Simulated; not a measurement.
# TaN: response to strain

TaN is deformed so: equal xx and yy strain of -3 %. What stress and forces result, by LAPW, PAW and all-electron datasets made for the crystal?

Computed with an electronic-structure code (DFT PBEsol, scalar-relativistic, unless a step's input says otherwise).

### Step 1. The structure to begin with

It takes space group P-62m (No. 189, hexagonal). The conventional cell has a = 5.196 Å, b = 5.196 Å, c = 2.911 Å, α = 90.00°, β = 90.00°, γ = 120.00°. Ta (site symmetry -6) has 6 N at 2.16 Å as nearest neighbours. Ta (site symmetry -62m) is surrounded by 3 N at 2.04 Å. Around N (site symmetry m2m) lie 5 Ta at 2.04 to 2.16 Å.

As a file:

```xyz
6
Lattice="5.1960 0.0000 0.0000 -2.5980 4.4999 0.0000 0.0000 0.0000 2.9110" Properties=species:S:1:pos:R:3 pbc="T T T"
Ta    0.0000    2.9999    1.4555
Ta    2.5980    1.5000    1.4555
Ta    0.0000    0.0000    0.0000
N     2.0412    0.0000    0.0000
N     1.5774    2.7321    0.0000
N    -1.0206    1.7678    0.0000
```

Atoms are numbered in the order of the input: Ta1, Ta2, Ta3, N4, N5, N6.

### Step 2. After the deformation

Space group P-62m before, P-62m after.

### Step 3. All-electron LAPW

Contents of input.yaml:

```yaml
crystal:
  lattice:
    - [5.0401208409, 0.0, 0.0]
    - [-2.5200604204, 4.3648726863, 0.0]
    - [0.0, 0.0, 2.911]
  atoms:
    - { symbol: Ta, position: [0.3333333333, 0.6666666667, 0.5] }
    - { symbol: Ta, position: [0.6666666667, 0.3333333333, 0.5] }
    - { symbol: Ta, position: [0.0, 0.0, 0.0] }
    - { symbol: "N", position: [0.39285, 0.0, 0.0] }
    - { symbol: "N", position: [0.60715, 0.60715, 0.0] }
    - { symbol: "N", position: [0.0, 0.39285, 0.0] }
kpoints:
  mp_grid: { grid: [6, 6, 9] }
  band_path:
    path:
      - [0.0, 0.0, 0.0]
      - [0.5, 0.0, 0.0]
      - [0.3333333333, 0.3333333333, 0.0]
      - [0.0, 0.0, 0.0]
      - [0.0, 0.0, 0.5]
      - [0.5, 0.0, 0.5]
      - [0.3333333333, 0.3333333333, 0.5]
      - [0.0, 0.0, 0.5]
      - [0.5, 0.0, 0.5]
    npoints: 5
scf:
  occupations: { method: fermi_dirac, width: 0.01 }
hamiltonian:
  xc: pbesol
  pseudopotentials: { kind: all_electron, lapw: { basis_error: 0.001 } }
output:
  forces: true
  stress: true
  eigenvalues: true
```

Started as:

```console
$ dft run input.yaml --threads 2 --pin off --max-ram 8192MiB --backend cpu --events-out ev --progress --plain --runs-dir out
```

Log:

```text
LAPW: plane waves up to 10.928 Å⁻¹, error target 1.0e-3 eV per atom; small_component_spin mean_spin; N in spheres of 0.823 Å, 7 of its electrons in bands, Dirac shells []; Ta in spheres of 1.157 Å, 45 of its electrons in bands, Dirac shells []
Engine: dft
Pseudopotentials: kind: all_electron
Pseudopotential: Ta, LAPW, valence charge 45, Koelling and Harmon's equation, gaussian nucleus
Pseudopotential: N, LAPW, valence charge 7, Koelling and Harmon's equation, gaussian nucleus
Functional definition: PBEsol
  exchange = pbesol_x
  correlation = pbesol_c
Crystal: 6 atoms, lattice volume = 64.041 Å³
Basis set: ecut = 454.9635118127622 eV, 1409 PW (Γ), exchange–correlation at level 2
Bands: 94, of which v1, the nominal top of the filled ones, is band 78 counted from 1 (77 counted from 0)
Symmetry: 12 space group operations
Space group: P-62m (ITA 189), of the structure as read, at distance tolerance 4.0e-5 Å
k-points: 35 of 324 (time reversal used)
Non-local potential: Ta, projectors of the file, none
Non-local potential: N, projectors of the file, none
Initial density: superposition of atomic densities (chi_scale 0.1, normalization cell, long waves kept (reshape's long-wave potential 0.01 eV rms))
Initial wavefunctions: plane waves of lowest kinetic energy (no species holds an atomic orbital)
Functional: x = pbesol(κ = 0.804, μ = 0.12345679012345678), c = pbesol(β = 0.046)
iter 1 solved again at ethr=1.03e-2 eV; its pass at ethr=1.00e-1 eV (dr2=1.61e1 eV) is discarded
SCF iter   1: F=—  HF=-1277797.676817 eV  |F-HF|=—  |Δ(HF+E_count)|=         —  Δρ=1.48e-1  dr2=1.61e1  ethr=1.03e-2  ⟨swp⟩=2.0  Hψ=20168  notcnv=0
preconditioner: auto → Resta (q_TF=auto, 3.165 Å⁻¹)  ε∞=4.5  [insulator: Δε(μ)=0.172 eV  Ē_g=23.696 eV  σ=0.010 eV  W_gap=0.92  n_scr=32 (ndim 8)  ℏωp=44.0 eV  f_vac=0.000  D(μ)=0.57/eV (n_scr^D=0)  ε∞_Penn≈4.5]
iter 2 solved again at ethr=1.58e-4 eV; its pass at ethr=1.03e-2 eV (dr2=2.47e-1 eV) is discarded
SCF iter   2: F=—  HF=-1277791.997479 eV  |F-HF|=—  |Δ(HF+E_count)|=    5.68e0  Δρ=2.82e-2  dr2=2.47e-1  ethr=1.58e-4  ⟨swp⟩=2.0  Hψ=16823  notcnv=0
SCF iter   3: F=—  HF=-1277791.839581 eV  |F-HF|=—  |Δ(HF+E_count)|=         —  Δρ=2.55e-2  dr2=4.45e-1  ethr=1.58e-4  ⟨swp⟩=3.0  Hψ=10532  notcnv=0
the basis was enlarged: its passes take 1.6 MiB over the memory plan, 2 of 2 planned eigensolver slots
SCF iter   4: F=—  HF=-1277791.846764 eV  |F-HF|=—  |Δ(HF+E_count)|=   7.18e-3  Δρ=6.79e-3  dr2=2.57e-2  ethr=1.58e-4  ⟨swp⟩=2.0  Hψ=10361  notcnv=0
SCF iter   5: F=—  HF=-1277791.759067 eV  |F-HF|=—  |Δ(HF+E_count)|=   8.77e-2  Δρ=2.47e-3  dr2=2.67e-3  ethr=1.65e-5  ⟨swp⟩=2.1  Hψ=10398  notcnv=0
SCF iter   6: F=—  HF=-1277791.758054 eV  |F-HF|=—  |Δ(HF+E_count)|=   1.01e-3  Δρ=6.93e-4  dr2=4.24e-4  ethr=1.71e-6  ⟨swp⟩=2.0  Hψ=10384  notcnv=0
SCF iter   7: F=—  HF=-1277791.757989 eV  |F-HF|=—  |Δ(HF+E_count)|=   6.52e-5  Δρ=3.38e-4  dr2=8.39e-5  ethr=2.72e-7  ⟨swp⟩=2.0  Hψ=9836  notcnv=0
SCF iter   8: F=—  HF=-1277791.757978 eV  |F-HF|=—  |Δ(HF+E_count)|=   1.12e-5  Δρ=1.02e-4  dr2=7.34e-6  ethr=5.38e-8  ⟨swp⟩=2.0  Hψ=9836  notcnv=0
SCF iter   9: F=—  HF=-1277791.757976 eV  |F-HF|=—  |Δ(HF+E_count)|=   1.20e-6  Δρ=3.22e-5  dr2=1.22e-6  ethr=4.70e-9  ⟨swp⟩=2.0  Hψ=9836  notcnv=0
SCF iter  10: F=—  HF=-1277791.757974 eV  |F-HF|=—  |Δ(HF+E_count)|=   2.03e-6  Δρ=1.56e-5  dr2=1.44e-7  ethr=7.82e-10  ⟨swp⟩=2.0  Hψ=9836  notcnv=0
SCF iter  11: F=-1277791.757974 eV  HF=-1277791.757974 eV  |F-HF|=2.10e-9  |Δ(HF+E_count)|=   2.10e-8  Δρ=4.84e-6  dr2=1.07e-8  ethr=9.20e-11  ⟨swp⟩=2.0  Hψ=9836  notcnv=0
SCF 1 converged in 11 iterations: F = -1277791.757974 eV  dr2 = 1.07e-8
NSCF: frozen V_eff on 41 k-points
SCF converged after 11 iterations
Free energy (F): -1277791.757974 eV
Harris-Foulkes:  -1277791.757974 eV  (|F-HF|=2.10e-9)
Internal energy: -1277791.757889 eV  (E = F + TS)
E sigma→0 (E₀):  -1277791.757931 eV
Entropy (-TS):   -0.000086 eV (-0.014 meV/atom)
Fermi energy:    26.129716 eV
--- Per-component energies (eV) ---
  E_band       = -17194.106170
  E_kinetic    = 1425728.379285
  E_xc         = -26044.550832
  E_electrostatic = -2677475.586342  (all electrons and nuclei)
  E_smearing   = -0.000086  (= −TS)
  E_closure    = 0.000000  (closes the sum)
  E_atoms      = -1277726.704966  (free atoms, spherical and without spin; not in F)
  Σ components = -1277791.757974   (vs F -1277791.757974, Δ=0.00e0)
  Basis errors (estimates in eV, not in F): energy 4.3e-4 per atom: plane waves 3.9e-4 (2.2e-4 summed), levels above the bands 0.0e0, relativity 1.7e-8, radial functions 4.0e-5, core shells 7.1e-11; eigenvalues (radial functions only) 2.8e-6; not estimated: angular momenta, meshes, grids; target (lapw.basis_error) 1.0e-3; muffin-tin radii N 0.823 Å, Ta 1.157 Å
--- Forces (eV/Å), atoms counted from 1 ---
  atom   1  Ta     0.00000000    -0.00000000     0.00000000
  atom   2  Ta    -0.00000000    -0.00000000     0.00000000
  atom   3  Ta    -0.00000000     0.00000000     0.00000000
  atom   4  N      0.52308836    -0.00000000     0.00000000
  atom   5  N     -0.26154418    -0.45300781     0.00000000
  atom   6  N     -0.26154418     0.45300781     0.00000000
  max |Σ_I F_I| component: 5.55e-17 eV/Å
--- Stress (GPa, compression-positive) ---
       23.359228      -0.000000       0.000000
       -0.000000      23.359228       0.000000
        0.000000       0.000000       6.997297
  P = ⅓ Tr σ = 17.9053 GPa (179.053 kbar)
--- Band table (eV; the first three rows and the last of 35) ---
  k-point 0: bands = ["-509.1568", "-509.1568", "-508.5878", "-369.8516", "-369.8516", "-369.8516", "-369.8516", "-369.8404", "-369.8404", "-369.2841", "-369.2841", "-369.2647", "-349.9758", "-349.9758", "-349.9758", "-191.6331", "-191.6331", "-191.6331", "-191.6331", "-191.6305", "-191.6305", "-191.6305", "-191.6305", "-191.6086", "-191.6086", "-191.0633", "-191.0633", "-191.0595", "-191.0595", "-191.0298", "-43.0033", "-42.9354", "-42.3869", "-9.9654", "-9.9654", "-9.5452", "-9.5452", "-9.3807", "-9.2240", "-9.0799", "-9.0799", "-8.4784", "5.2352", "5.2382", "5.2382", "5.2630", "5.2649", "5.2649", "5.2696", "5.2696", "5.2797", "5.2797", "5.3069", "5.3087", "5.3123", "5.3312", "5.7735", "5.8350", "5.8538", "5.8538", "5.8543", "5.8543", "5.9128", "7.4729", "10.5722", "10.5722", "16.3949", "19.4336", "19.4489", "19.4489", "19.8732", "19.8732", "21.0275", "21.0275", "21.6642", "22.5864", "24.4592", "25.2763", "25.2763", "26.4792", "26.4792", "28.1181", "28.1181", "28.6511", "29.3744", "29.5710", "29.5710", "31.8452", "31.8452", "33.7335", "33.7335", "35.7988", "36.4284", "36.4284"]
  k-point 1: bands = ["-509.1568", "-509.1568", "-508.5878", "-369.8516", "-369.8516", "-369.8516", "-369.8516", "-369.8404", "-369.8404", "-369.2841", "-369.2841", "-369.2647", "-349.9758", "-349.9758", "-349.9758", "-191.6331", "-191.6331", "-191.6331", "-191.6331", "-191.6305", "-191.6305", "-191.6305", "-191.6305", "-191.6086", "-191.6086", "-191.0633", "-191.0633", "-191.0595", "-191.0595", "-191.0298", "-42.9978", "-42.9302", "-42.3823", "-9.9461", "-9.9461", "-9.5225", "-9.5225", "-9.4949", "-9.3235", "-9.0827", "-9.0827", "-8.5620", "5.2394", "5.2394", "5.2399", "5.2636", "5.2639", "5.2639", "5.2752", "5.2752", "5.2780", "5.2780", "5.3006", "5.3089", "5.3124", "5.3249", "5.7781", "5.8353", "5.8529", "5.8529", "5.8573", "5.8573", "5.9068", "7.7189", "10.4795", "10.4795", "16.8202", "19.0921", "19.0921", "19.6055", "19.9750", "19.9750", "20.9480", "20.9480", "21.0199", "23.1013", "24.6290", "24.6290", "24.9989", "27.3227", "27.3227", "28.1741", "28.1741", "28.8337", "29.5795", "29.6213", "29.6213", "31.7423", "31.7423", "33.3333", "33.3333", "36.1026", "36.9222", "36.9222"]
  k-point 2: bands = ["-509.1568", "-509.1568", "-508.5878", "-369.8516", "-369.8516", "-369.8516", "-369.8516", "-369.8404", "-369.8404", "-369.2841", "-369.2841", "-369.2647", "-349.9758", "-349.9758", "-349.9758", "-191.6331", "-191.6331", "-191.6331", "-191.6331", "-191.6305", "-191.6305", "-191.6305", "-191.6305", "-191.6086", "-191.6086", "-191.0633", "-191.0633", "-191.0595", "-191.0595", "-191.0298", "-42.9837", "-42.9169", "-42.3708", "-9.8966", "-9.8966", "-9.7745", "-9.5689", "-9.4606", "-9.4606", "-9.0943", "-9.0943", "-8.7688", "5.2366", "5.2366", "5.2486", "5.2651", "5.2685", "5.2685", "5.2751", "5.2751", "5.2852", "5.2872", "5.2872", "5.3092", "5.3105", "5.3128", "5.7861", "5.8360", "5.8506", "5.8506", "5.8648", "5.8648", "5.8924", "8.3768", "10.2390", "10.2390", "17.9578", "18.5497", "18.5497", "19.1349", "19.8252", "19.8252", "20.7456", "20.8128", "20.8128", "24.1032", "24.1032", "24.3699", "26.2899", "27.8128", "27.8128", "28.3631", "28.3631", "29.3548", "30.1313", "30.2044", "30.2044", "31.4640", "31.4640", "32.7001", "32.7001", "36.4816", "37.2666", "37.2666"]
  k-point 34: bands = ["-509.1568", "-509.1568", "-508.5878", "-369.8516", "-369.8516", "-369.8516", "-369.8516", "-369.8404", "-369.8404", "-369.2841", "-369.2841", "-369.2647", "-349.9758", "-349.9758", "-349.9758", "-191.6331", "-191.6331", "-191.6331", "-191.6331", "-191.6305", "-191.6305", "-191.6305", "-191.6305", "-191.6086", "-191.6086", "-191.0633", "-191.0633", "-191.0595", "-191.0595", "-191.0298", "-42.9245", "-42.9245", "-42.3489", "-10.1679", "-10.1679", "-9.8962", "-9.5516", "-9.5516", "-9.2225", "-9.1382", "-9.1382", "-9.1022", "5.2081", "5.2367", "5.2367", "5.2746", "5.2803", "5.2803", "5.2831", "5.2831", "5.2873", "5.2873", "5.2935", "5.3076", "5.3076", "5.3120", "5.7898", "5.8370", "5.8457", "5.8457", "5.8688", "5.8779", "5.8779", "9.3881", "10.1626", "10.1626", "17.6846", "17.6846", "18.5583", "18.5583", "18.6158", "19.4256", "19.5387", "22.0162", "22.0162", "23.5682", "23.5682", "24.2987", "28.6131", "28.6131", "29.0956", "29.3121", "29.3121", "30.2025", "30.3409", "30.3409", "31.8302", "32.8760", "32.9121", "32.9121", "33.8449", "35.4921", "35.4921", "36.7631"]
```

Wall time 76 s (2 threads of Intel Xeon 6975P-C (Granite Rapids), shared host); peak memory 0.92 GiB.

This run gives: pressure 17.91 GPa; no gap; largest force 0.523 eV/Å.

### Step 4. Frozen-core PAW

Contents of input.yaml:

```yaml
crystal:
  lattice:
    - [5.0401208409, 0.0, 0.0]
    - [-2.5200604204, 4.3648726863, 0.0]
    - [0.0, 0.0, 2.911]
  atoms:
    - { symbol: Ta, position: [0.3333333333, 0.6666666667, 0.5] }
    - { symbol: Ta, position: [0.6666666667, 0.3333333333, 0.5] }
    - { symbol: Ta, position: [0.0, 0.0, 0.0] }
    - { symbol: "N", position: [0.39285, 0.0, 0.0] }
    - { symbol: "N", position: [0.60715, 0.60715, 0.0] }
    - { symbol: "N", position: [0.0, 0.39285, 0.0] }
kpoints:
  mp_grid: { grid: [6, 6, 9] }
scf:
  occupations: { method: fermi_dirac, width: 0.01 }
hamiltonian:
  xc: pbesol
  pseudopotentials: { kind: paw }
output:
  forces: true
  stress: true
  eigenvalues: true
  efg: { contact_densities: true }
```

Started as:

```console
$ dft run input.yaml --threads 2 --pin off --max-ram 8192MiB --backend cpu --events-out ev --progress --plain --runs-dir out
```

Log:

```text
Ta: output.efg is read without spin–orbit coupling, which moves field gradients at and beside such atoms by some per cent and up to a factor of two; PAW files take it under magnetization.noncollinear and magnetization.spin_orbit
[... 1 set-up line as earlier in the session ...]
Pseudopotentials: kind: paw
Pseudopotential: Ta, paw, valence charge 13, recommended cutoff 420 eV (normal)
Pseudopotential: N, paw, valence charge 5, recommended cutoff 420 eV (normal)
[... 3 set-up lines as earlier in the session ...]
Crystal: 6 atoms, lattice volume = 64.041 Å³
Basis set: ecut = 420 eV, 1263 PW (Γ), exchange–correlation on 72×72×40 points (8 copies of the dense FFT grid, shifted against one another)
Bands: 33, of which v1, the nominal top of the filled ones, is band 27 counted from 1 (26 counted from 0)
[... 2 set-up lines as earlier in the session ...]
k-points: 35 of 324 (time reversal used)
Non-local potential: Ta, projectors of the file, l = 0: 3, l = 1: 2, l = 2: 2, l = 3: 1
Non-local potential: N, projectors of the file, l = 0: 2, l = 1: 2, l = 2: 1
PAW form: soft (Blöchl's): semilocal exchange-correlation on the pseudo side does not see the compensation charge
PAW frozen core: Ta, regenerated for the run's functional, and the local potential with it (the file was generated under x = pbe(κ = 0.804, μ = 0.2195149727645171), c = pbe(β = 0.06672455060314922))
PAW frozen core: N, regenerated for the run's functional, and the local potential with it (the file was generated under x = pbe(κ = 0.804, μ = 0.2195149727645171), c = pbe(β = 0.06672455060314922))
PAW one-centre angular grid: Ta, 590 points (default); XC on 64 Gauss nodes
PAW one-centre angular grid: N, 110 points (default); XC on 64 Gauss nodes
Initial density: superposition of atomic densities (neutral atoms: chi_scale 0, normalization atom), corrected by the library's trained network
Initial wavefunctions: pseudopotential atomic-orbital guess
[... 1 set-up line as earlier in the session ...]
SCF iter   1: F=—  HF=-30562.755635 eV  |F-HF|=—  |Δ(HF+E_count)|=         —  Δρ=1.32e-2  dr2=9.19e-2  ethr=1.77e-3  ⟨swp⟩=6.3  Hψ=4882  notcnv=0
preconditioner: auto → Resta (q_TF=auto, 2.652 Å⁻¹)  ε∞=7.6  [insulator: Δε(μ)=0.155 eV  Ē_g=9.888 eV  σ=0.010 eV  W_gap=0.50  n_scr=26 (ndim 8)  ℏωp=25.4 eV  f_vac=0.000  D(μ)=0.31/eV (n_scr^D=0)  ε∞_Penn≈7.6]
SCF iter   2: F=—  HF=-30562.736379 eV  |F-HF|=—  |Δ(HF+E_count)|=   1.93e-2  Δρ=5.66e-3  dr2=1.57e-2  ethr=1.70e-4  ⟨swp⟩=2.0  Hψ=1911  notcnv=0  defer=49
SCF iter   3: F=—  HF=-30562.733156 eV  |F-HF|=—  |Δ(HF+E_count)|=   3.22e-3  Δρ=2.45e-3  dr2=3.43e-3  ethr=2.91e-5  ⟨swp⟩=2.8  Hψ=1740  notcnv=0  defer=20
automatic band count: iteration 3 solves 32 bands in place of 33: the levels show a gap, and the empty bands left out lie too high to hold charge; the band table lists the bands solved (type scf.n_extra_bands for more)
SCF iter   4: F=—  HF=-30562.732252 eV  |F-HF|=—  |Δ(HF+E_count)|=   9.04e-4  Δρ=3.58e-4  dr2=4.73e-5  ethr=6.35e-6  ⟨swp⟩=2.0  Hψ=1770  notcnv=0  defer=20
SCF iter   5: F=—  HF=-30562.732295 eV  |F-HF|=—  |Δ(HF+E_count)|=   4.36e-5  Δρ=4.01e-5  dr2=6.52e-7  ethr=8.75e-8  ⟨swp⟩=9.8  Hψ=4614  notcnv=0  defer=55
automatic band count: iteration 5 solves 33 bands in place of 32: the levels no longer show a gap clear of their residuals, so the SCF keeps every band
SCF iter   6: F=-30562.732295 eV  HF=-30562.732295 eV  |F-HF|=7.24e-8  |Δ(HF+E_count)|=   3.57e-9  Δρ=8.38e-6  dr2=8.93e-8  ethr=1.85e-10  ⟨swp⟩=9.3  Hψ=5029  notcnv=0
SCF 1 converged in 6 iterations: F = -30562.732295 eV  dr2 = 8.93e-8
SCF converged after 6 iterations
Free energy (F): -30562.732295 eV
Harris-Foulkes:  -30562.732295 eV  (|F-HF|=7.24e-8)
Internal energy: -30562.732210 eV  (E = F + TS)
E sigma→0 (E₀):  -30562.732253 eV
Entropy (-TS):   -0.000086 eV (-0.014 meV/atom)
Fermi energy:    20.870416 eV
--- Per-component energies (eV) ---
  E_band       = -157.078948
  E_kinetic    = 1510.565359
  E_local      = -1910.047746  (includes V_loc(G=0)·N_el)
  E_nonlocal   = 191.664536
  E_hartree    = 653.842722
  E_xc         = -836.765640
  E_vxc        = -848.957635  (∫ρ·V_xc dr)
  E_paw        = -25188.724395  (= ΣΔE_a)
  E_vpaw       = -407.987352  (= ΣTr[D̂ρ^β])
  E_aug_tail   = 0.000751  (compensation charges beyond the density's cutoff)
  E_ewald      = -4983.993032
  E_core_change = 0.725236  (= ΣΔE_core)
  E_smearing   = -0.000086  (= −TS)
  E_closure    = -0.000000  (closes the sum)
  Σ components = -30562.732295   (vs F -30562.732295, Δ=0.00e0)
--- Forces (eV/Å), atoms counted from 1 ---
  atom   1  Ta     0.00000000    -0.00000000     0.00000000
  atom   2  Ta    -0.00000000    -0.00000000     0.00000000
  atom   3  Ta    -0.00000000     0.00000000     0.00000000
  atom   4  N      0.54616823    -0.00000000     0.00000000
  atom   5  N     -0.27308412    -0.47299556     0.00000000
  atom   6  N     -0.27308412     0.47299556     0.00000000
  max |Σ_I F_I| component: 2.78e-16 eV/Å
--- Stress (GPa, compression-positive) ---
       23.641898      -0.000000       0.000000
       -0.000000      23.641898       0.000000
        0.000000       0.000000       7.175881
  P = ⅓ Tr σ = 18.1532 GPa (181.532 kbar)
--- PAW observables at the nuclei: V_zz in 10²¹ V/m², potentials from the cell's mean, atoms counted from 1 ---
  atom   1  Ta V_zz =   -19.872614   η = 0.0000   by run symmetry: allowed
            electrostatic potential = -14501.372172 V   contact ρ = 8144142.415105 e/Å³
  atom   2  Ta V_zz =   -19.872614   η = 0.0000   by run symmetry: allowed
            electrostatic potential = -14501.372172 V   contact ρ = 8144142.415105 e/Å³
  atom   3  Ta V_zz =   +22.961718   η = 0.0000   by run symmetry: allowed
            electrostatic potential = -14501.965287 V   contact ρ = 8144201.834991 e/Å³
  atom   4  N  V_zz =    -1.617902   η = 0.6290   by run symmetry: allowed
            electrostatic potential = -529.982552 V   contact ρ = 1403.770149 e/Å³
  atom   5  N  V_zz =    -1.617902   η = 0.6290   by run symmetry: allowed
            electrostatic potential = -529.982552 V   contact ρ = 1403.770149 e/Å³
  atom   6  N  V_zz =    -1.617902   η = 0.6290   by run symmetry: allowed
            electrostatic potential = -529.982552 V   contact ρ = 1403.770149 e/Å³
--- Band table (eV; the first three rows and the last of 35) ---
  k-point 0: bands = ["-48.2420", "-48.1739", "-47.6132", "-15.2061", "-15.2061", "-14.7844", "-14.7844", "-14.6232", "-14.4666", "-14.3181", "-14.3181", "-13.7016", "2.1416", "5.2759", "5.2759", "11.1267", "14.1689", "14.1800", "14.1800", "14.6032", "14.6032", "15.7608", "15.7608", "16.3991", "17.3185", "19.2003", "20.0168", "20.0168", "21.2275", "21.2275", "22.8607", "22.8607", "23.3933"]
  k-point 1: bands = ["-48.2365", "-48.1686", "-47.6086", "-15.1866", "-15.1866", "-14.7617", "-14.7617", "-14.7380", "-14.5665", "-14.3209", "-14.3209", "-13.7856", "2.3956", "5.1803", "5.1803", "11.5513", "13.8219", "13.8219", "14.3414", "14.7073", "14.7073", "15.6806", "15.6806", "15.7503", "17.8377", "19.3701", "19.3701", "19.7396", "22.0695", "22.0695", "22.9182", "22.9182", "23.5761"]
  k-point 2: bands = ["-48.2223", "-48.1552", "-47.5970", "-15.1368", "-15.1368", "-15.0188", "-14.8124", "-14.6997", "-14.6997", "-14.3323", "-14.3323", "-13.9933", "3.0666", "4.9334", "4.9334", "12.6877", "13.2807", "13.2807", "13.8689", "14.5561", "14.5561", "15.4759", "15.5475", "15.5475", "18.8429", "18.8429", "19.1089", "21.0314", "22.5584", "22.5584", "23.1081", "23.1081", "24.0978"]
  k-point 34: bands = ["-48.1628", "-48.1628", "-47.5751", "-15.4127", "-15.4127", "-15.1353", "-14.7904", "-14.7904", "-14.4611", "-14.3760", "-14.3760", "-14.3280", "4.0519", "4.8621", "4.8621", "12.4179", "12.4179", "13.2925", "13.2925", "13.3459", "14.1541", "14.2689", "16.7507", "16.7507", "18.3073", "18.3073", "19.0370", "23.3569", "23.3569", "23.8416", "24.0555", "24.0555", "24.9484"]
```

Run time: 2.9 s. Hardware: 2 threads of Intel Xeon 6975P-C (Granite Rapids), shared host; peak memory 0.42 GiB.

In short: pressure 18.15 GPa; no gap; largest force 0.546 eV/Å; Vzz Ta1 -19.87 (η = 0.00), Ta3 22.96 (η = 0.00), N4 -1.62 (η = 0.63) (10²¹ V/m²).

[end of part 1 of 2]
